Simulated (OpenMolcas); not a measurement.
**Mn⁴⁺ among point charges: CASSCF and CASPT2 levels and susceptibility**

Aim: the splitting of the states of Mn⁴⁺ in the field of 6 point charges, its lowest levels with spin-orbit coupling and its magnetic susceptibility.

Program: OpenMolcas 26.06. Level of theory: state-averaged CASSCF and CASPT2, spin-orbit coupling by RASSI with atomic mean-field integrals. These are calculated values, not measurements, unless marked.

## (1) Starting point

- Species: Mn⁴⁺ (manganese, Z = 25, 21 electrons)
- Basis: ANO-RCC-VDZP [5s4p2d1f], 34 functions
- Scalar Hamiltonian: DKH2, point nucleus
- Inactive shells: 1s 2s 2p 3s 3p
- Active space: 3 electrons in 5 orbitals (3d)
- Some configurations of this space: 3d3
- Orbitals: optimised for each spin and parity, averaged over all roots

The outer shells:

3d3
```
3d [↑ ][↑ ][↑ ][  ][  ]
```

The ion sits among 6 point charges of -2.2 e arranged as a tetragonal octahedron (D4h), 1.67 Å from the ion, with the axial distance 1.837 Å.

The work runs as a chain of OpenMolcas steps in one folder; each step below is one input file. Labels, J, g values, rates, χT and fits are worked out afterwards by a script from the matrices that RASSI stores. The input lists half of the charges; inversion (Group=XYZ) makes the rest.

## (2) Basis and integrals

a.inp

```
&GATEWAY
Coord
1

Mn 0.0 0.0 0.0
Basis=ANO-RCC-VDZP
Group=XYZ
NoMove
AngMom=0.0 0.0 0.0
AMFI
XField
3 Angstrom 0
1.670000 0.000000 0.000000 -2.200000
0.000000 1.670000 0.000000 -2.200000
0.000000 0.000000 1.837000 -2.200000
&SEWARD
```

On the command line:

```
$ OMP_NUM_THREADS=1 MOLCAS_MEM=1689 MOLCAS_PROJECT=a pymolcas a.inp > a.log
```

Log:

```text
Basis set label: MN.ANO-RCC...5S4P2D1F.

      Electronic valence basis set:
      ------------------
      Associated Effective Charge  25.000000 au
      Associated Actual Charge     25.000000 au
      Nuclear Model: Point charge

      Shell  nPrim  nBasis  Cartesian Spherical Contaminant
         s      21       5        X
         p      15       4        X
         d      10       2                 X
         f       6       1                 X
                  Relativistic Douglas-Kroll-Hess integrals:
                    - DKH order of Hamiltonian: 2
                    - DKH order of Properties : 0
                  Atomic mean-field integrals
```

## (3) Reference wave functions, quartets of even parity, 10 roots

a.inp

```
&RASSCF
FileOrb=start.orb
Symmetry=1
Spin=4
nActEl=3 0 0
Inactive=3 6
Ras2=5 0
CIRoot=10 10 1
SDav=10
CIMx=300
Iter=120 100
PrWF=0.3
OrbListing=Nothing
MaxOrb=0
>>> COPY $Project.JobIph JOB001
```

On the command line:

```
$ OMP_NUM_THREADS=1 MOLCAS_MEM=1689 MOLCAS_PROJECT=a pymolcas a.inp > a.log
```

start.orb holds the contracted functions of the basis, ordered by shell, or the orbitals of the step before.

Log, shortened:

```text
[...]
      Number of active orbitals                  5
[...]
      Spin quantum number                      1.5
[...]
      Active orbitals                            5   0
[...]
      Number of CSFs                            10
      Number of root(s) required                10
[...]
      Convergence after  7 iterations
[...]
      Natural orbitals and occupation numbers for root  1
      sym 1:   1.000000   1.000000   0.000000   1.000000   0.000000
      Natural orbitals and occupation numbers for root  2
      sym 1:   1.000000   0.953995   0.953995   0.046005   0.046005
      Natural orbitals and occupation numbers for root  3
      sym 1:   1.000000   0.046005   0.953995   0.953995   0.046005
::    RASSCF root number  1 Total energy:  -1169.81300672
::    RASSCF root number  2 Total energy:  -1169.79024546
::    RASSCF root number  3 Total energy:  -1169.79024546
[...]
::    RASSCF root number  7 Total energy:  -1169.76616405
::    RASSCF root number  8 Total energy:  -1169.69730951
::    RASSCF root number  9 Total energy:  -1169.68233468
::    RASSCF root number 10 Total energy:  -1169.68233468
```

## (4) CASSCF: doublets of even parity, 40 roots

a.inp

```
&RASSCF
FileOrb=start.orb
Symmetry=1
Spin=2
nActEl=3 0 0
Inactive=3 6
Ras2=5 0
CIRoot=40 40 1
SDav=40
CIMx=300
Iter=120 100
PrWF=0.3
OrbListing=Nothing
MaxOrb=0
>>> COPY $Project.JobIph JOB002
```

Log, shortened:

```text
[...]
      Number of active orbitals                  5
[...]
      Spin quantum number                      0.5
[...]
      Active orbitals                            5   0
[...]
      Number of CSFs                            40
      Number of root(s) required                40
[...]
      Convergence after  6 iterations
[...]
      Natural orbitals and occupation numbers for root  1
      sym 1:   0.047103   0.847417   0.161158   0.972161   0.972161
      Natural orbitals and occupation numbers for root  2
      sym 1:   0.092594   0.973205   0.082954   0.925624   0.925624
      Natural orbitals and occupation numbers for root  3
      sym 1:   1.251840   0.847214   0.067878   0.617729   0.215339
::    RASSCF root number  1 Total energy:  -1169.71105630
::    RASSCF root number  2 Total energy:  -1169.70818634
::    RASSCF root number  3 Total energy:  -1169.70736491
[...]
::    RASSCF root number 27 Total energy:  -1169.62657056
::    RASSCF root number 28 Total energy:  -1169.61133254
::    RASSCF root number 29 Total energy:  -1169.57541152
::    RASSCF root number 30 Total energy:  -1169.57301440
```

## (5) RASSI: spin-orbit coupling between the states

a.inp

```
&RASSI
NrOfJobIphs=2 10 40
1 2 3 4 5 6 7 8 9 10
1 2 3 4 5 6 7 8 9 10 11 12 13 14 15 16 17 18 19 20 21 22 23 24 25 26 27
28 29 30 31 32 33 34 35 36 37 38 39 40
IphNames
JOB001
JOB002
EJob
SpinOrbit
DIPRint=1.0
SOCoupling=1000.0
Subsets=2
Property=9
'ANGMOM' 1 'ANGMOM' 2 'ANGMOM' 3 'MLTPL  1' 1 'MLTPL  1' 2 'MLTPL  1' 3
'AMFI' 1 'AMFI' 2 'AMFI' 3
SOProperty=3
'ANGMOM' 1 'ANGMOM' 2 'ANGMOM' 3
```

Log:

```text
SPIN-FREE ENERGIES:
  (Shifted by EMIN (a.u.) =      -1169.8130067231)

 SF State       Relative EMIN(au)   Rel lowest level(eV)    D:o, cm**(-1)      L_eff

     1             0.0000000000        0.0000000000              0.0000         3.0
     2             0.0227612667        0.6193656187           4995.5206         3.0
     3             0.0227612667        0.6193656187           4995.5206         3.0
     4             0.0294782993        0.8021453878           6469.7389         3.0
     5             0.0430208773        1.1706577087           9441.9912         2.9
     6             0.0468426734        1.2746540785          10280.7785         3.0
     7             0.0468426734        1.2746540785          10280.7785         3.0
    11             0.1019504257        2.7742124125          22375.5321         4.0
    12             0.1048203790        2.8523078196          23005.4140         4.0
    13             0.1056418145        2.8746602182          23185.6983         4.0
    14             0.1056418145        2.8746602182          23185.6983         4.0
    15             0.1086303703        2.9559829652          23841.6105         4.1
     8             0.1156972098        3.1482814633          25392.6025         1.3
    16             0.1181297924        3.2144754093          25926.4926         4.0
    17             0.1235671419        3.3624332261          27119.8529         3.9
    18             0.1235671419        3.3624332261          27119.8529         3.9
    19             0.1240914859        3.3767013539          27234.9331         3.9
    10             0.1306720386        3.5557673137          28679.1975         1.0
     9             0.1306720386        3.5557673137          28679.1975         1.0
    20             0.1338321391        3.6417580293          29372.7594         4.1
    21             0.1338321391        3.6417580293          29372.7594         4.1
    22             0.1362915675        3.7086824841          29912.5415         4.4
    23             0.1380457945        3.7564174343          30297.5499         4.8
    24             0.1457662557        3.9665018846          31991.9952         3.9
    25             0.1492717166        4.0618903363          32761.3550         3.4
    26             0.1492717166        4.0618903363          32761.3550         3.4
    27             0.1577368949        4.2922395717          34619.2469         3.9
    28             0.1581314993        4.3029773064          34705.8525         2.0
    29             0.1624156013        4.4195536604          35646.1042         4.4
    30             0.1624156013        4.4195536604          35646.1042         4.4
    31             0.1652658064        4.4971116906          36271.6519         4.4
    32             0.1652658064        4.4971116906          36271.6519         4.4
    33             0.1654867576        4.5031240791          36320.1451         3.2
    34             0.1772634313        4.8235836962          38904.8262         4.8
    35             0.1834749625        4.9926080714          40268.0998         3.6
    36             0.1864361615        5.0731864012          40918.0078         3.4
    37             0.1864361615        5.0731864012          40918.0078         3.4
    38             0.2016741823        5.4878340706          44262.3668         3.6
    39             0.2375952026        6.4652948278          52146.1195         3.0
    40             0.2399923210        6.5305237418          52672.2262         3.0
Eigenvalues of complex Hamiltonian:
   -----------------------------------
  (Shifted by EMIN (a.u.) =      -1169.8130067231)

 SO State       Relative EMIN(au)   Rel lowest level(eV)    D:o, cm**(-1)     J-value

     1            -0.0003389664        0.0000000000              0.0000         2.7
     2            -0.0003389664        0.0000000000              0.0000         2.7
     3            -0.0003066089        0.0008804922              7.1016         2.5
     4            -0.0003066089        0.0008804922              7.1016         2.5
     5             0.0213484929        0.5901458326           4759.8471         2.3
     6             0.0213484929        0.5901458326           4759.8471         2.3
     7             0.0223446226        0.6172519020           4978.4723         2.7
     8             0.0223446226        0.6172519020           4978.4723         2.7
     9             0.0230781429        0.6372120067           5139.4614         2.7
    10             0.0230781429        0.6372120067           5139.4614         2.7
    11             0.0237178019        0.6546180138           5279.8504         2.4
    12             0.0237178019        0.6546180138           5279.8504         2.4
    13             0.0290676009        0.8001934622           6453.9955         2.6
    14             0.0290676009        0.8001934622           6453.9955         2.6
    15             0.0294010666        0.8092675268           6527.1828         2.5
    16             0.0294010666        0.8092675268           6527.1828         2.5
    17             0.0423004644        1.1602780215           9358.2734         2.8
    18             0.0423004644        1.1602780215           9358.2734         2.8
    19             0.0425187858        1.1662188508           9406.1894         2.7
    20             0.0425187858        1.1662188508           9406.1894         2.7
    21             0.0464107341        1.2721241571          10260.3733         2.8
    22             0.0464107341        1.2721241571          10260.3733         2.8
    23             0.0472458869        1.2948498241          10443.6681         3.5
    24             0.0472458869        1.2948498241          10443.6681         3.5
    25             0.0473352766        1.2972822401          10463.2869         2.8
    26             0.0473352766        1.2972822401          10463.2869         2.8
    27             0.0481305932        1.3189239080          10637.8387         3.4
    28             0.0481305932        1.3189239080          10637.8387         3.4
    29             0.1015326592        2.7720681534          22358.2375         3.1
    30             0.1015326592        2.7720681534          22358.2375         3.1
    31             0.1039281740        2.8372534308          22883.9922         3.3
    32             0.1039281740        2.8372534308          22883.9922         3.3
    33             0.1056322367        2.8836233383          23257.9907         4.0
    34             0.1056322367        2.8836233383          23257.9907         4.0
    35             0.1063386394        2.9028455366          23413.0282         3.8
    36             0.1063386394        2.9028455366          23413.0282         3.8
    37             0.1083688088        2.9580892612          23858.5989         2.5
    38             0.1083688088        2.9580892612          23858.5989         2.5
    39             0.1153774336        3.1488036567          25396.8142         1.6
    40             0.1153774336        3.1488036567          25396.8142         1.6
    41             0.1153992508        3.1493973322          25401.6026         2.0
Weights of the five most important spin-orbit-free states for each spin-orbit state.

 SO State  Total energy (au)           Spin-free states, spin, and weights
 -------------------------------------------------------------------------------------------------------
    1        -0.000339       1 1.5  0.9876    2 1.5  0.0057    3 1.5  0.0057    4 1.5  0.0005   19 0.5  0.0003
    2        -0.000339       1 1.5  0.9876    2 1.5  0.0057    3 1.5  0.0057    4 1.5  0.0005   19 0.5  0.0003
    3        -0.000307       1 1.5  0.9904    4 1.5  0.0045    3 1.5  0.0022    2 1.5  0.0022   18 0.5  0.0002
    4        -0.000307       1 1.5  0.9904    4 1.5  0.0045    3 1.5  0.0022    2 1.5  0.0022   18 0.5  0.0002
    5         0.021348       2 1.5  0.4946    3 1.5  0.4946    1 1.5  0.0039    6 1.5  0.0031    7 1.5  0.0031
    6         0.021348       3 1.5  0.4946    2 1.5  0.4946    1 1.5  0.0039    6 1.5  0.0031    7 1.5  0.0031
    7         0.022345       2 1.5  0.4941    3 1.5  0.4941    1 1.5  0.0074    5 1.5  0.0032    6 1.5  0.0003
    8         0.022345       2 1.5  0.4941    3 1.5  0.4941    1 1.5  0.0074    5 1.5  0.0032    6 1.5  0.0003
    9         0.023078       3 1.5  0.4932    2 1.5  0.4932    5 1.5  0.0070    1 1.5  0.0043    6 1.5  0.0007
   10         0.023078       3 1.5  0.4932    2 1.5  0.4932    5 1.5  0.0070    1 1.5  0.0043    7 1.5  0.0007
   11         0.023718       3 1.5  0.4947    2 1.5  0.4947    7 1.5  0.0034    6 1.5  0.0034    5 1.5  0.0029
   12         0.023718       2 1.5  0.4947    3 1.5  0.4947    6 1.5  0.0034    7 1.5  0.0034    5 1.5  0.0029
```

Time for these steps: 8 s (1 thread, shared host).

States without spin-orbit coupling:

```
state  degeneracy  E (cm-1)  free-ion L (%)
  4B1           1         0         F (100)
   4E           2      4996          F (99)
  4B2           1      6470         F (100)
  4A2           1      9442          F (90)
   4E           2     10281         F (100)
  2A1           1     22376          G (78)
  2B1           1     23005          G (78)
   2E           2     23186          G (71)
  2A2           1     23842          G (66)
  4A2           1     25393          P (90)
  2A1           1     25926          G (98)
   2E           2     27120          G (85)
  2B2           1     27235          G (76)
   4E           2     28679          P (99)
   2E           2     29373          H (55)
  2B2           1     29913          H (59)
  2A2           1     30298          H (82)
  2B1           1     31992          H (54)
   2E           2     32761          P (48)
  2A1           1     34619          H (54)
  2A2           1     34706          P (79)
   2E           2     35646          H (67)
   2E           2     36272          H (71)
  2B2           1     36320          D (69)
```

With spin-orbit coupling:

```json
{"E (cm-1)": "0.0", "Degeneracy": "2", "Label": "E3/2", "2S+1": "4", "g": "1.82 3.55 3.55"}
{"E (cm-1)": "7.1", "Degeneracy": "2", "Label": "E1/2", "2S+1": "4", "g": "0.00 0.00 5.46"}
{"E (cm-1)": "4760", "Degeneracy": "2", "Label": "E3/2", "2S+1": "4", "g": "0.75 0.75 2.74"}
{"E (cm-1)": "4978", "Degeneracy": "2", "Label": "E3/2", "2S+1": "4", "g": "0.82 1.18 1.18"}
{"E (cm-1)": "5139", "Degeneracy": "2", "Label": "E1/2", "2S+1": "4", "g": "0.99 0.99 3.91"}
{"E (cm-1)": "5280", "Degeneracy": "2", "Label": "E1/2", "2S+1": "4", "g": "1.31 1.31 7.49"}
{"E (cm-1)": "6454", "Degeneracy": "2", "Label": "E3/2", "2S+1": "4", "g": "2.18 3.40 3.40"}
{"E (cm-1)": "6527", "Degeneracy": "2", "Label": "E1/2", "2S+1": "4", "g": "0.01 0.01 6.53"}
{"E (cm-1)": "9358", "Degeneracy": "2", "Label": "E1/2", "2S+1": "4", "g": "1.76 2.88 2.88"}
{"E (cm-1)": "9406", "Degeneracy": "2", "Label": "E3/2", "2S+1": "4", "g": "0.13 0.13 5.33"}
{"E (cm-1)": "10260", "Degeneracy": "2", "Label": "E3/2", "2S+1": "4", "g": "1.46 1.46 5.08"}
{"E (cm-1)": "10444", "Degeneracy": "2", "Label": "E3/2", "2S+1": "4", "g": "1.31 1.91 1.91"}
{"E (cm-1)": "10463", "Degeneracy": "2", "Label": "E1/2", "2S+1": "4", "g": "0.85 3.09 3.09"}
{"E (cm-1)": "10638", "Degeneracy": "2", "Label": "E1/2", "2S+1": "4", "g": "3.78 4.52 4.52"}
{"E (cm-1)": "22358", "Degeneracy": "2", "Label": "E1/2", "2S+1": "2", "g": "0.47 0.47 0.93"}
{"E (cm-1)": "22884", "Degeneracy": "2", "Label": "E3/2", "2S+1": "2", "g": "0.50 2.19 2.19"}
{"E (cm-1)": "23258", "Degeneracy": "2", "Label": "E3/2", "2S+1": "2", "g": "1.34 3.92 3.92"}
{"E (cm-1)": "23413", "Degeneracy": "2", "Label": "E1/2", "2S+1": "2", "g": "0.09 0.81 0.81"}
{"E (cm-1)": "23859", "Degeneracy": "2", "Label": "E1/2", "2S+1": "2", "g": "1.01 1.82 1.82"}
{"E (cm-1)": "25397", "Degeneracy": "2", "Label": "E3/2", "2S+1": "4", "g": "0.02 0.02 5.96"}
{"E (cm-1)": "25402", "Degeneracy": "2", "Label": "E1/2", "2S+1": "4", "g": "2.02 3.82 3.82"}
{"E (cm-1)": "26091", "Degeneracy": "2", "Label": "E1/2", "2S+1": "2", "g": "2.44 2.44 3.45"}
{"E (cm-1)": "26957", "Degeneracy": "2", "Label": "E3/2", "2S+1": "2", "g": "1.68 1.68 2.61"}
{"E (cm-1)": "27330", "Degeneracy": "2", "Label": "E1/2", "2S+1": "2", "g": "0.25 0.25 6.22"}
```

The table of states holds 24 of 37 computed; the rest, higher up, is left out. Principal g values are given for doublets only; a zero marks a field direction without first-order Zeeman splitting.

Powder χT (cm³ K/mol): 1.12 at 2 K, 1.34 at 5 K, 1.45 at 10 K, 1.49 at 20 K, 1.52 at 50 K, 1.54 at 100 K, 1.56 at 150 K, 1.58 at 200 K, 1.59 at 250 K, 1.61 at 300 K.

Orbitals of the lowest block (energies include the constant potential of the surroundings):

```
shell     space  energy (hartree)  mean occupation  ⟨r²⟩ (bohr²)
   1s  inactive         -240.6330            2.000       0.00495
   2s  inactive          -27.7393            2.000        0.0909
   2p  inactive          -23.0934            6.000        0.0744
   3s  inactive           -1.9418            2.000         0.817
   3p  inactive           -0.5213            6.000         0.896
   3d      RAS2                              3.000          1.14
```

## (6) CASPT2: IPEA 0.25, imaginary shift 0.1 (closed shells correlated: 3s 3p)

a.inp

```
>>> COPY JOB001 $Project.JobIph
&CASPT2
Multistate=10 1 2 3 4 5 6 7 8 9 10
NoMult
Frozen=2 3
IPEA=0.25
Imaginary=0.1
MaxIter=60
WThr=0.0 0.3 0.05
PrWF=0.5
NoMix
>>> COPY JOB002 $Project.JobIph
&CASPT2
Multistate=40 1 2 3 4 5 6 7 8 9 10 11 12 13 14 15 16 17 18 19 20 21 22
23 24 25 26 27 28 29 30 31 32 33 34 35 36 37 38 39 40
NoMult
Frozen=2 3
IPEA=0.25
Imaginary=0.1
MaxIter=60
WThr=0.0 0.3 0.05
PrWF=0.5
NoMix
```

On the command line:

```
$ OMP_NUM_THREADS=1 MOLCAS_MEM=1689 MOLCAS_PROJECT=a pymolcas a.inp > a.log
```

Log, shortened:

```text
[...]
      Active orbitals                            5   0
[...]
      E2 (Variational):          -0.2300054542
      Total energy:           -1170.0430121773
[...]
::    CASPT2 Root  1     Total energy:  -1170.04301218
::    CASPT2 Root  2     Total energy:  -1170.02000528
[...]
::    CASPT2 Root 27     Total energy:  -1169.86629926
::    CASPT2 Root 28     Total energy:  -1169.84768834
::    CASPT2 Root 29     Total energy:  -1169.82901181
::    CASPT2 Root 30     Total energy:  -1169.82567770
```

Time for this run: 2.5 s (1 thread, shared host).

SS-CASPT2: lowest energy less the reference's lowest, -0.2300 hartree; reference weights 0.958 to 0.968.

States without spin-orbit coupling:

```
state  degeneracy  E (cm-1)  free-ion L (%)
  4B1           1         0         F (100)
   4E           2      5049          F (99)
  4B2           1      6793         F (100)
  4A2           1      8637          F (90)
   4E           2     10300         F (100)
  2A1           1     20061          G (78)
  2B1           1     20875          G (78)
   2E           2     21147          G (71)
  2A2           1     21859          G (66)
  4A2           1     22295          P (90)
  2A1           1     23506          G (98)
  2B2           1     24546          G (76)
   2E           2     24994          G (85)
   4E           2     25659          P (99)
   2E           2     27124          H (55)
  2B2           1     27747          H (59)
  2A2           1     28949          H (82)
  2B1           1     29267          H (54)
   2E           2     30143          P (48)
  2A2           1     31242          P (79)
  2A1           1     31872          H (54)
  2B2           1     33230          D (69)
   2E           2     33978          H (67)
   2E           2     34544          H (71)
```

With spin-orbit coupling:

| E (cm-1) | Degeneracy | Label | 2S+1 | g |
| --- | --- | --- | --- | --- |
| 0 | 2 | E3/2 | 4 | 1.83 3.56 3.56 |
| 8 | 2 | E1/2 | 4 | 0.00 0.00 5.48 |
| 4810 | 2 | E3/2 | 4 | 0.73 0.73 2.73 |
| 5030 | 2 | E3/2 | 4 | 0.81 1.16 1.16 |
| 5180 | 2 | E1/2 | 4 | 1.16 1.16 3.68 |
| 5330 | 2 | E1/2 | 4 | 1.56 1.56 7.26 |
| 6770 | 2 | E3/2 | 4 | 2.17 3.34 3.34 |
| 6850 | 2 | E1/2 | 4 | 0.01 0.01 6.49 |
| 8640 | 2 | E1/2 | 4 | 1.90 3.51 3.51 |
| 8650 | 2 | E3/2 | 4 | 0.08 0.08 5.71 |
| 10280 | 2 | E3/2 | 4 | 1.98 1.98 4.89 |
| 10420 | 2 | E3/2 | 4 | 0.71 2.54 2.54 |
| 10470 | 2 | E1/2 | 4 | 0.94 2.58 2.58 |
| 10590 | 2 | E1/2 | 4 | 3.47 3.47 5.44 |
| 20060 | 2 | E1/2 | 2 | 0.79 0.79 1.11 |
| 20790 | 2 | E3/2 | 2 | 0.11 1.83 1.83 |
| 21180 | 2 | E3/2 | 2 | 2.01 3.50 3.50 |
| 21350 | 2 | E1/2 | 2 | 0.03 0.44 0.44 |
| 21860 | 2 | E1/2 | 2 | 0.58 1.77 1.77 |
| 22310 | 2 | E3/2 | 4 | 0.04 0.04 5.94 |
| 22320 | 2 | E1/2 | 4 | 1.99 3.81 3.81 |
| 23690 | 2 | E1/2 | 2 | 2.49 2.49 3.77 |
| 24550 | 2 | E3/2 | 2 | 0.49 0.49 2.04 |
| 24930 | 2 | E3/2 | 2 | 2.14 2.14 2.60 |

Powder χT (cm³ K/mol): 1.09 at 2 K, 1.31 at 5 K, 1.44 at 10 K, 1.49 at 20 K, 1.52 at 50 K, 1.54 at 100 K, 1.56 at 150 K, 1.58 at 200 K, 1.60 at 250 K, 1.62 at 300 K.

(Part 1 of 2 ends here.)

Timing: of two timed runs behind this, the shorter took 2.5 s of wall time and the longer 8 s, on one thread (processor not recorded).
